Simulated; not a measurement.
# C₂H₆Cl₂OZr: single points with varied inputs, part 2 of 2

Gaussian basis; the settings change from run to run. The steps go on from the part before.

### Step 9. wB97M-V/ANO-RCC-VTZP

Contents of in.yaml:

```yaml
crystal:
  periodic: [false, false, false]
  atoms:
    - {symbol: C, position_ang: [-2.189195, 0.865497, -0.407330]}
    - {symbol: O, position_ang: [-0.850506, 0.644621, -0.081609]}
    - {symbol: Zr, position_ang: [0.959694, 0.512416, 0.404666]}
    - {symbol: C, position_ang: [1.462614, -1.591851, 0.014609]}
    - {symbol: Cl, position_ang: [2.330855, 1.817381, -0.998534]}
    - {symbol: Cl, position_ang: [1.263519, 0.872233, 2.713292]}
    - {symbol: H, position_ang: [-2.565721, 0.035459, -1.011026]}
    - {symbol: H, position_ang: [-2.289542, 1.792402, -0.978488]}
    - {symbol: H, position_ang: [-2.789296, 0.942204, 0.503387]}
    - {symbol: H, position_ang: [1.310965, -1.845016, -1.040526]}
    - {symbol: H, position_ang: [2.513520, -1.781326, 0.263015]}
    - {symbol: H, position_ang: [0.843093, -2.264030, 0.618544]}
basis:
  gaussian: {orbitals: ANO-RCC-VTZP}
hamiltonian: {xc: {name: wB97M-V}}
```

The run is started by

```sh
> dft run in.yaml --threads 2 --pin off --events-out ev --progress --plain --max-ram 31744MiB --backend cpu
```

The program printed:

```text
Functional definition: wB97M-V
  name "wB97M-V"
  cite "Mardirossian & Head-Gordon, J. Chem. Phys. 144, 214110 (2016) doi:10.1063/1.4952647"
  cite "Becke, J. Chem. Phys. 107, 8554 (1997) doi:10.1063/1.475007"
  cite "Vydrov & Van Voorhis, J. Chem. Phys. 133, 244103 (2010) doi:10.1063/1.3521275"
  # Of w^i u^j: cxij and so on, Table III.
  parameter omega = 0.3/bohr
  parameter cx = 0.15
  parameter cx01 = 1.007
  parameter cx10 = 0.259
  parameter css00 = 0.443
  parameter css04 = -1.437
  parameter css10 = -4.535
  parameter css20 = -3.390
  parameter css43 = 4.278
  parameter cos00 = 1.000
  parameter cos10 = 1.358
  parameter cos20 = 2.924
  parameter cos21 = -8.812
  parameter cos60 = -1.390
  parameter cos61 = 9.142
  parameter b = 6.0
  parameter c = 0.01
  gx(w, u) = 1 - cx + cx01*u + cx10*w
  gss(w, u) = css00 + css04*u^4 + css10*w + css20*w^2 + css43*w^4*u^3
  gos(w, u) = cos00 + cos10*w + (cos20 + cos21*u)*w^2 + (cos60 + cos61*u)*w^6
  exchange = spin_sum(e_x_unif_sr(omega)*gx(b97_w, b97_u_x)) + cx*exact_x_sr(omega) + exact_x_lr(omega)
  correlation = spin_sum(e_c_pw_mod_same_spin*gss(b97_w, b97_u_same))
      + integral(e_c_pw_mod_opposite_spin*gos(b97_w_opposite, b97_u_opposite)) + vv10(b, c)
2327 factors; their error is unknown
527 factors; integrals over basis functions are off by at most 7.9e-6 eV
mean field evaluation 1: about -127248.3429 eV, gradient 6.7e1 eV
mean field evaluation 2: about -127240.6792 eV, gradient 9.8e1 eV
mean field evaluation 4: about -127257.5972 eV, gradient 4.2e0 eV
mean field evaluation 8: about -127257.6427 eV, gradient 1.6e-1 eV
mean field evaluation 16: about -127257.7284 eV, gradient 2.0e-4 eV
mean field -127257.72837109 eV, -4676.6352592510 hartree, gradient 1.4e-5 eV, S^2 0.000000; 0 other end points of the search recorded, 0 dependent functions left out
reference -127257.72848551 eV, -4676.6352634559 hartree; 50, 50 occupied and 260, 260 virtual orbitals, 2327 factors
Total energy: -127257.72848551 eV, -4676.6352634559 hartree
Relativity: scalar
```

It took 58 s on 2 threads, shared host; peak memory 1.8 GiB.

### Step 10. CCSD/def2-TZVPD

This run has charge +1, multiplicity 2, restricted open-shell orbitals, 1 DIIS vectors, high accuracy, the search for lower states set to off.

Changes to in.yaml since step 9:

```diff
@@ -16,3 +16,8 @@
 basis:
-  gaussian: {orbitals: ANO-RCC-VTZP}
-hamiltonian: {xc: {name: wB97M-V}}
+  gaussian: {orbitals: def2-TZVPD}
+total_charge: 1
+magnetization: {spin_polarized: false, initial_magnetization: 1}
+hamiltonian: {xc: {name: HF}}
+correlation: {method: ccsd, diis_vectors: 1}
+accuracy: high
+scf: {lower_state_search: off}
```

The run is started by

```sh
> dft run in.yaml --threads 2 --pin off --events-out ev --progress --plain --max-ram 31744MiB --backend cuda --devices 0, --max-vram 18GiB
```

The program printed:

```text
Functional definition: HF
  name "HF"
  cite "Fock, Z. Phys. 61, 126 (1930) doi:10.1007/BF01340294"
  parent pbe
  exchange = exact_x
  correlation = 0
these checks for a lower state are left out or cut short: stability, starts, cluster_reference, orbital_swaps, neighbouring_geometries, increment
4930 factors; integrals over basis functions are off by at most 2.8e-8 eV
mean field evaluation 1: about -30458.2410 eV, gradient 6.0e1 eV
mean field evaluation 2: about -30458.2449 eV, gradient 6.0e1 eV
mean field evaluation 4: about -30464.6302 eV, gradient 2.4e1 eV
mean field evaluation 8: about -30466.2075 eV, gradient 6.3e-1 eV
mean field evaluation 16: about -30466.2133 eV, gradient 1.2e-4 eV
mean field -30466.21331286 eV, -1119.6126885064 hartree, gradient 1.6e-8 eV, S^2 0.750000; 0 other end points of the search recorded, 0 dependent functions left out
13 core orbitals not correlated: weight in the atoms' cores, before any rotation towards them, 1.000 or more for the frozen orbitals, at most 0.000 for the correlated occupied ones
reference -30466.21331286 eV, -1119.6126885064 hartree; 23, 22 occupied and 264, 265 virtual orbitals, 4930 factors
second order -33.61894555 eV of doubles, -0.05580130 eV of singles
cycle   1  -33.94544194 eV  change   -2.7e-1 eV  update   1.9e-1
cycle   2  -34.77015817 eV  change   -8.2e-1 eV  update   9.0e-2
cycle   3  -34.97918534 eV  change   -2.1e-1 eV  update   3.8e-2
cycle   4  -35.07352600 eV  change   -9.4e-2 eV  update   1.8e-2
cycle   5  -35.09147618 eV  change   -1.8e-2 eV  update   1.1e-2
cycle   6  -35.09042225 eV  change    1.1e-3 eV  update   5.5e-3
cycle   7  -35.09052314 eV  change   -1.0e-4 eV  update   6.0e-3
cycle   8  -35.09373341 eV  change   -3.2e-3 eV  update   4.8e-3
cycle   9  -35.09463613 eV  change   -9.0e-4 eV  update   3.7e-3
cycle  10  -35.09521251 eV  change   -5.8e-4 eV  update   1.7e-3
cycle  11  -35.09525238 eV  change   -4.0e-5 eV  update   1.6e-3
cycle  12  -35.09525986 eV  change   -7.5e-6 eV  update   1.1e-3
cycle  13  -35.09535788 eV  change   -9.8e-5 eV  update   6.2e-4
cycle  14  -35.09514684 eV  change    2.1e-4 eV  update   2.8e-4
cycle  15  -35.09518899 eV  change   -4.2e-5 eV  update   2.4e-4
cycle  16  -35.09509496 eV  change    9.4e-5 eV  update   1.9e-4
cycle  17  -35.09519850 eV  change   -1.0e-4 eV  update   1.4e-4
cycle  18  -35.09506558 eV  change    1.3e-4 eV  update   1.0e-4
cycle  19  -35.09512678 eV  change   -6.1e-5 eV  update   8.4e-5
cycle  20  -35.09507884 eV  change    4.8e-5 eV  update   7.0e-5
cycle  21  -35.09513390 eV  change   -5.5e-5 eV  update   5.8e-5
cycle  22  -35.09506651 eV  change    6.7e-5 eV  update   4.6e-5
cycle  23  -35.09509714 eV  change   -3.1e-5 eV  update   3.9e-5
cycle  24  -35.09507515 eV  change    2.2e-5 eV  update   3.2e-5
cycle  25  -35.09509744 eV  change   -2.2e-5 eV  update   2.7e-5
cycle  26  -35.09506666 eV  change    3.1e-5 eV  update   2.2e-5
cycle  27  -35.09508113 eV  change   -1.4e-5 eV  update   1.8e-5
cycle  28  -35.09507165 eV  change    9.5e-6 eV  update   1.5e-5
cycle  29  -35.09508053 eV  change   -8.9e-6 eV  update   1.3e-5
cycle  30  -35.09506704 eV  change    1.3e-5 eV  update   1.0e-5
cycle  31  -35.09507367 eV  change   -6.6e-6 eV  update   8.5e-6
cycle  32  -35.09506963 eV  change    4.0e-6 eV  update   7.1e-6
cycle  33  -35.09507310 eV  change   -3.5e-6 eV  update   6.0e-6
cycle  34  -35.09506726 eV  change    5.8e-6 eV  update   5.0e-6
cycle  35  -35.09507032 eV  change   -3.1e-6 eV  update   4.0e-6
cycle  36  -35.09506858 eV  change    1.7e-6 eV  update   3.4e-6
cycle  37  -35.09506994 eV  change   -1.4e-6 eV  update   2.9e-6
cycle  38  -35.09506733 eV  change    2.6e-6 eV  update   2.4e-6
cycle  39  -35.09506879 eV  change   -1.5e-6 eV  update   1.9e-6
cycle  40  -35.09506804 eV  change    7.5e-7 eV  update   1.7e-6
cycle  41  -35.09506854 eV  change   -5.0e-7 eV  update   1.4e-6
cycle  42  -35.09506736 eV  change    1.2e-6 eV  update   1.2e-6
cycle  43  -35.09506812 eV  change   -7.6e-7 eV  update   9.0e-7
cycle  44  -35.09506778 eV  change    3.4e-7 eV  update   8.2e-7
cycle  45  -35.09507238 eV  change   -4.6e-6 eV  update   7.1e-7
cycle  46  -35.09507247 eV  change   -9.4e-8 eV  update   5.9e-7
cycle  47  -35.09507329 eV  change   -8.2e-7 eV  update   4.4e-7
cycle  48  -35.09507245 eV  change    8.4e-7 eV  update   3.1e-7
cycle  49  -35.09507268 eV  change   -2.4e-7 eV  update   2.4e-7
cycle  50  -35.09507259 eV  change    9.3e-8 eV  update   2.0e-7
cycle  51  -35.09507266 eV  change   -6.6e-8 eV  update   1.7e-7
cycle  52  -35.09507247 eV  change    1.9e-7 eV  update   1.4e-7
cycle  53  -35.09507259 eV  change   -1.2e-7 eV  update   9.6e-8
cycle  54  -35.09507256 eV  change    2.5e-8 eV  update   8.9e-8
cycle  55  -35.09507259 eV  change   -2.3e-8 eV  update   7.5e-8
cycle  56  -35.09507250 eV  change    8.3e-8 eV  update   6.1e-8
cycle  57  -35.09507257 eV  change   -6.1e-8 eV  update   3.4e-8
cycle  58  -35.09507256 eV  change    9.9e-9 eV  update   3.5e-8
cycle  59  -35.09507256 eV  change  -2.7e-10 eV  update   2.7e-8
cycle  60  -35.09507254 eV  change    2.0e-8 eV  update   1.9e-8
cycle  61  -35.09507255 eV  change   -1.3e-8 eV  update   8.6e-9
cycle  62  -35.09507255 eV  change   9.2e-10 eV  update   6.1e-9
cycle  63  -35.09507255 eV  change    1.3e-9 eV  update   3.8e-9
Total energy: -30501.30838540 eV, -1120.9024086342 hartree
Checks for a lower state left out: stability, starts, cluster_reference, orbital_swaps, neighbouring_geometries, increment
```

Wall time 1.8 min (1 × H100 (card shared with other runs) with 2 threads, shared host); peak host memory 2.3 GiB.

T1 0.020.

### Step 11. The runs in one table

```tsv
level	charge	multiplicity	geometry	functions	energy (eV)	time
RPBE/x2c-TZVPPall	0	1	shaken	340	-127264.292	3.6 s
SPW92/def2-SVPD	0	1	relaxed	199	-30421.139	15 s
RPA/def2-mTZVPP	0	1	relaxed	179	-30507.598	6 s
PBE0/def2-TZVP	0	1	relaxed	243	-30540.240	8.5 s
B3LYP5/def2-TZVP	0	1	relaxed, point charge	243	-30548.119	6 s
B97M-V/def2-mTZVP	0	1	relaxed	157	-30545.957	67 s
revPBE/ANO-RCC-VTZP	0	3	scaled	310	-127254.507	3.1 min
wB97M-V/ANO-RCC-VTZP	0	1	relaxed	310	-127257.728	58 s
CCSD/def2-TZVPD	1	2	relaxed	300	-30501.308	1.8 min
```

### Step 12. What came out

This closing draws on all 2 parts.

```
                                         quantity                         value
                                             runs                             9
                                         quickest      RPBE/x2c-TZVPPall, 3.6 s
                                          slowest  revPBE/ANO-RCC-VTZP, 3.1 min
spread of total energies, same state and geometry                    96836.6 eV
                  dipole, same state and geometry                3.22 to 3.36 D
```

**Reading.** Run time spans a factor of 52, from RPBE/x2c-TZVPPall to revPBE/ANO-RCC-VTZP. The jobs differ in tasks and options as well as level. Total energies at one charge and spin differ by 96837 eV between levels, so only differences within one level mean anything. Some of these runs are scalar-relativistic and others not, which shifts the totals of all-electron atoms past neon by eV; core potentials, where a basis has them, take the core out of the total altogether. At the PBE0-D4/def2-TZVP geometry and in the same state, runs without warnings or point charges leave forces up to 0.90 eV/Å (SPW92/def2-SVPD), against 8.2 eV/Å where the atoms were moved.

Hardware used for the timed runs behind this: 2 threads (processor not recorded), plus one NVIDIA H100 GPU for 2 of the runs. Some GPUs were shared, and the program was a development build.
